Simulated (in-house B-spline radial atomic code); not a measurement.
# Ac⁵⁹⁺: binding energies from hole states

Aim: the cost of two holes at once in Ac⁵⁹⁺, against the sum of the two single holes.

Program: in-house B-spline radial atomic code version 1. Level of theory: Dirac-Hartree-Fock, average of configuration, Fermi nucleus, basis-set limit. These are calculated values, not measurements, unless marked.

## Step 1: What is computed

```
element       : actinium (Z = 89)
charge        : +59
electrons     : 30
configuration : [Ar] 3d10 4s2
Hamiltonian   : Dirac-Coulomb
nucleus       : Fermi, rms radius 5.670 fm
```

Outer shells as boxes (Hund's rule):

[Ar] 3d10 4s2
```
[Ar] core
3d [↑↓][↑↓][↑↓][↑↓][↑↓]
4s [↑↓]
```

The run's settings:

```ini
Z = 89
electrons = 30.0
configuration = [Ar] 3d10 4s2
hamiltonian = dirac
method = hf
spin_polarised = False
nucleus = fermi
rms_radius = 5.669742287528599
mass_number = 227
atomic_mass = 227.027750594
speed_of_light = 137.035999084
```

The reference is known from an earlier run: -22866.732270 hartree in all. Up to eight levels, counted from the top:

```
orbital  occupation  energy (eV)  <r> (bohr)
  2p1/2           2     -22753.0     0.04828
  2p3/2           4     -19482.7     0.05799
  3s1/2           2     -8369.52      0.1514
  3p1/2           2     -8036.90      0.1425
  3p3/2           4     -7247.64      0.1586
  3d3/2           4     -6744.35      0.1368
  3d5/2           6     -6580.48      0.1417
  4s1/2           2     -4101.07      0.3002
```

Single holes known from earlier runs (ΔSCF): 1s 111028.3 eV, 2s 23482.2 eV, 3s 8365.93 eV, 3p1/2 8032.46 eV, 3p3/2 7244.27 eV, 3d3/2 6739.42 eV, 3d5/2 6576.05 eV.

## Step 2: The 2s and 3s holes

The settings differ from step 1 so:

```diff
@@ -1,4 +1,4 @@
 Z = 89
-electrons = 30.0
-configuration = [Ar] 3d10 4s2
+electrons = 28.0
+configuration = 1s2 2s1 2p6 3s1 3p6 3d10 4s2
 hamiltonian = dirac
```

Results of the run (chosen fields of its result record, rounded):

```text
{
  "status": "converged",
  "scf [iteration, energy, orbital gradient]": [
    [1, -21572.2828374, 85.1],
    [2, -21762.4096088, 43.2],
    [3, -21690.6971602, 7.0],
    [4, -21690.2749281, 4.23],
    [5, -21689.9576417, 1.25],
    [6, -21689.8801978, 0.697],
    [7, -21689.8673193, 0.0687],
    [8, -21689.8671975, 0.0109],
    [9, -21689.8671977, 0.0034],
    [10, -21689.8671978, 0.000204],
    [11, -21689.8671978, 4.55e-05],
    [12, -21689.8671978, 1.15e-05],
    [13, -21689.8671978, 3.56e-06],
    [14, -21689.8671978, 3.5e-07]
  ],
  "energy [hartree]": {"total": -21689.8671978, "kinetic": 26348.7465692, "nuclear": -51030.9275887, "coulomb": 3255.61207012, "exact_exchange": -263.298248365},
  "breit [hartree]": {"gaunt": 32.11436, "retardation": -3.276627, "frequency_dependence": -0.8540348},
  "qed [hartree]": {"self_energy": 27.13208, "uehling": -6.457621, "wichmann_kroll": 0.3315696},
  "recoil [hartree]": 0.03194303,
  "total_with_corrections [hartree]": -21640.8455291,
  "orbitals [hartree, bohr; first row names the columns]": [
    ["name", "occ", "eps", "<r>"],
    ["1s1/2", 2.0, -4109.2796, 0.014329],
    ["2s1/2", 1.0, -834.72162, 0.056253],
    ["2p1/2", 2.0, -857.06905, 0.048025],
    ["2p3/2", 4.0, -735.44971, 0.057678],
    ["3s1/2", 1.0, -370.36411, 0.1532],
    ["3p1/2", 2.0, -308.07205, 0.1407],
    ["3p3/2", 4.0, -278.16049, 0.15651],
    ["3d3/2", 4.0, -261.09454, 0.1344],
    ["3d5/2", 6.0, -254.74393, 0.1392],
    ["4s1/2", 2.0, -158.17187, 0.29476]
  ],
  "sum_r [bohr^k]": {"-1": 573.483, "1": 3.434634, "2": 0.6275773},
  "energy_minus_base [hartree]": 1176.86507,
  "energy_minus_base_with_corrections [hartree]": 1172.74289
}
```

Wall time 0.53 s (1 thread, shared host).

energy_minus_base is the energy less that of the reference run.

## Step 3: The 3p3/2 and 3d3/2 holes

In configurations, a minus sign after the shell means j = l − 1/2 and a plus sign j = l + 1/2; the count of electrons follows.

The settings differ from step 2 so:

```diff
@@ -2,3 +2,3 @@
 electrons = 28.0
-configuration = 1s2 2s1 2p6 3s1 3p6 3d10 4s2
+configuration = 1s2 2s2 2p6 3s2 3p-2 3p+3 3d-3 3d+6 4s2
 hamiltonian = dirac
```

Results of the run:

```text
{
  "status": "converged",
  "scf [iteration, energy, orbital gradient]": [
    [1, -22246.3949328, 11.5],
    [2, -22346.0981153, 1.06],
    [3, -22347.0327558, 0.47],
    [4, -22347.2200837, 0.207],
    [5, -22347.2662671, 0.0249],
    [6, -22347.2668094, 8.32e-05],
    [7, -22347.2668095, 3.05e-06],
    [8, -22347.2668095, 4.71e-08]
  ],
  "energy [hartree]": {"total": -22347.2668095, "kinetic": 27442.34399, "nuclear": -52867.2522902, "coulomb": 3360.23916276, "exact_exchange": -282.59767205},
  "breit [hartree]": {"gaunt": 33.83032, "retardation": -3.391529, "frequency_dependence": -0.7790306},
  "qed [hartree]": {"self_energy": 29.32909, "uehling": -6.993449, "wichmann_kroll": 0.3577503},
  "recoil [hartree]": 0.03407066,
  "total_with_corrections [hartree]": -22294.8795893,
  "orbitals [hartree, bohr; first row names the columns]": [
    ["name", "occ", "eps", "<r>"],
    ["1s1/2", 2.0, -4098.068, 0.014328],
    ["2s1/2", 2.0, -878.1136, 0.059212],
    ["2p1/2", 2.0, -850.78607, 0.048195],
    ["2p3/2", 4.0, -730.35038, 0.057947],
    ["3s1/2", 2.0, -318.17502, 0.15039],
    ["3p1/2", 2.0, -306.30155, 0.14143],
    ["3p3/2", 3.0, -277.20824, 0.15711],
    ["3d3/2", 3.0, -259.52046, 0.13526],
    ["3d5/2", 6.0, -253.22688, 0.13998],
    ["4s1/2", 2.0, -157.89396, 0.29575]
  ],
  "sum_r [bohr^k]": {"-1": 594.125, "1": 3.367399, "2": 0.6129708},
  "energy_minus_base [hartree]": 519.46546,
  "energy_minus_base_with_corrections [hartree]": 518.708832
}
```

Wall time 0.36 s (1 thread, shared host).

## Step 4: The 3s and 3d5/2 holes

The settings differ from step 3 so:

```diff
@@ -2,3 +2,3 @@
 electrons = 28.0
-configuration = 1s2 2s2 2p6 3s2 3p-2 3p+3 3d-3 3d+6 4s2
+configuration = 1s2 2s2 2p6 3s1 3p6 3d-4 3d+5 4s2
 hamiltonian = dirac
```

Results of the run:

```text
{
  "status": "converged",
  "scf [iteration, energy, orbital gradient]": [
    [1, -22210.4982051, 11.5],
    [2, -22310.894825, 1.19],
    [3, -22311.8247452, 0.533],
    [4, -22312.0114191, 0.24],
    [5, -22312.0575716, 0.0244],
    [6, -22312.058103, 0.000124],
    [7, -22312.058103, 2.95e-06],
    [8, -22312.058103, 3.15e-08]
  ],
  "energy [hartree]": {"total": -22312.058103, "kinetic": 27333.423865, "nuclear": -52724.4837923, "coulomb": 3359.89860101, "exact_exchange": -280.896776731},
  "breit [hartree]": {"gaunt": 33.95905, "retardation": -3.424113, "frequency_dependence": -0.8223214},
  "qed [hartree]": {"self_energy": 28.92471, "uehling": -6.886163, "wichmann_kroll": 0.3525693},
  "recoil [hartree]": 0.03359139,
  "total_with_corrections [hartree]": -22259.9207814,
  "orbitals [hartree, bohr; first row names the columns]": [
    ["name", "occ", "eps", "<r>"],
    ["1s1/2", 2.0, -4098.0389, 0.014329],
    ["2s1/2", 2.0, -877.81291, 0.05926],
    ["2p1/2", 2.0, -850.86678, 0.048221],
    ["2p3/2", 4.0, -730.21874, 0.05789],
    ["3s1/2", 1.0, -318.84505, 0.15076],
    ["3p1/2", 2.0, -306.41938, 0.14138],
    ["3p3/2", 4.0, -276.6219, 0.15726],
    ["3d3/2", 4.0, -259.57237, 0.13525],
    ["3d5/2", 5.0, -253.33143, 0.14002],
    ["4s1/2", 2.0, -157.81307, 0.29552]
  ],
  "sum_r [bohr^k]": {"-1": 592.519, "1": 3.369888, "2": 0.6144655},
  "energy_minus_base [hartree]": 554.674167,
  "energy_minus_base_with_corrections [hartree]": 553.66764
}
```

Run time: 0.32 s. Hardware: 1 thread, shared host.

## Step 5: The 3p1/2 and 3d5/2 holes

The settings differ from step 4 so:

```diff
@@ -2,3 +2,3 @@
 electrons = 28.0
-configuration = 1s2 2s2 2p6 3s1 3p6 3d-4 3d+5 4s2
+configuration = 1s2 2s2 2p6 3s2 3p-1 3p+4 3d-4 3d+5 4s2
 hamiltonian = dirac
```

Results of the run:

```text
{
  "status": "converged",
  "scf [iteration, energy, orbital gradient]": [
    [1, -22222.9484625, 10.6],
    [2, -22322.8792645, 1.0],
    [3, -22323.8086332, 0.446],
    [4, -22323.9950046, 0.199],
    [5, -22324.0409998, 0.0218],
    [6, -22324.0415362, 0.000118],
    [7, -22324.0415362, 3.36e-06],
    [8, -22324.0415362, 3.05e-08]
  ],
  "energy [hartree]": {"total": -22324.0415362, "kinetic": 27351.3567803, "nuclear": -52745.3243582, "coulomb": 3351.42409561, "exact_exchange": -281.498054017},
  "breit [hartree]": {"gaunt": 33.65582, "retardation": -3.392966, "frequency_dependence": -0.8268839},
  "qed [hartree]": {"self_energy": 29.31597, "uehling": -6.977197, "wichmann_kroll": 0.3567891},
  "recoil [hartree]": 0.03431967,
  "total_with_corrections [hartree]": -22271.8756834,
  "orbitals [hartree, bohr; first row names the columns]": [
    ["name", "occ", "eps", "<r>"],
    ["1s1/2", 2.0, -4099.0035, 0.014327],
    ["2s1/2", 2.0, -878.49937, 0.0592],
    ["2p1/2", 2.0, -851.03094, 0.048261],
    ["2p3/2", 4.0, -730.72998, 0.057875],
    ["3s1/2", 2.0, -318.37199, 0.15037],
    ["3p1/2", 1.0, -307.24948, 0.14125],
    ["3p3/2", 4.0, -277.12138, 0.15714],
    ["3d3/2", 4.0, -259.43087, 0.13517],
    ["3d5/2", 5.0, -253.60675, 0.13995],
    ["4s1/2", 2.0, -157.9459, 0.29564]
  ],
  "sum_r [bohr^k]": {"-1": 592.7548, "1": 3.377353, "2": 0.6164447},
  "energy_minus_base [hartree]": 542.690733,
  "energy_minus_base_with_corrections [hartree]": 541.712738
}
```

Run time: 0.32 s. Hardware: 1 thread, shared host.

## Step 6: The 1s and 1s holes

The settings differ from step 5 so:

```diff
@@ -2,3 +2,3 @@
 electrons = 28.0
-configuration = 1s2 2s2 2p6 3s2 3p-1 3p+4 3d-4 3d+5 4s2
+configuration = 2s2 2p6 3s2 3p6 3d10 4s2
 hamiltonian = dirac
```

Results of the run:

```text
{
  "status": "converged",
  "scf [iteration, energy, orbital gradient]": [
    [1, -14490.2599698, 11.7],
    [2, -14641.2594586, 1.39],
    [3, -14642.994675, 0.61],
    [4, -14643.3358104, 0.27],
    [5, -14643.4177021, 0.0311],
    [6, -14643.4188285, 8.26e-05],
    [7, -14643.4188285, 2.87e-06],
    [8, -14643.4188285, 3.24e-08]
  ],
  "energy [hartree]": {"total": -14643.4188285, "kinetic": 17228.6530308, "nuclear": -34609.992877, "coulomb": 2965.55376681, "exact_exchange": -227.632749107},
  "breit [hartree]": {"gaunt": 10.39915, "retardation": -0.9194264, "frequency_dependence": -0.04864256},
  "qed [hartree]": {"self_energy": 7.182594, "uehling": -1.416027, "wichmann_kroll": 0.072243},
  "recoil [hartree]": 0.02699991,
  "total_with_corrections [hartree]": -14628.1219375,
  "orbitals [hartree, bohr; first row names the columns]": [
    ["name", "occ", "eps", "<r>"],
    ["2s1/2", 2.0, -901.54637, 0.058252],
    ["2p1/2", 2.0, -883.67529, 0.046943],
    ["2p3/2", 4.0, -753.5392, 0.056704],
    ["3s1/2", 2.0, -324.05407, 0.14815],
    ["3p1/2", 2.0, -313.81737, 0.13841],
    ["3p3/2", 4.0, -282.23208, 0.15451],
    ["3d3/2", 4.0, -263.71948, 0.1328],
    ["3d5/2", 6.0, -257.01939, 0.13775],
    ["4s1/2", 2.0, -159.61611, 0.2927]
  ],
  "sum_r [bohr^k]": {"-1": 388.8991, "1": 3.57145, "2": 0.6426389},
  "energy_minus_base [hartree]": 8223.31344,
  "energy_minus_base_with_corrections [hartree]": 8185.46648
}
```

Wall time 0.28 s (1 thread, shared host).

## Step 7: Binding energies

| two holes | ΔSCF (eV) | less the two single holes (eV) |
| --- | --- | --- |
| 2s and 3s | 32024.1 | 175.98 |
| 3p3/2 and 3d3/2 | 14135.4 | 151.69 |
| 3s and 3d5/2 | 15093.5 | 151.47 |
| 3p1/2 and 3d5/2 | 14767.4 | 158.86 |
| 1s and 1s | 223767.8 | 1711.16 |

Two holes cost more than the sum of each, because the second electron leaves a more charged ion. The excess runs from 151.5 eV (3s and 3d5/2) to 1711.2 eV (1s and 1s); it tends to be largest where both holes are compact. Two partly filled shells share a symmetry and can mix in the average, which may lower the energy, in these hole states: 2s and 3s. Values are for the free ion, measured from the vacuum level.
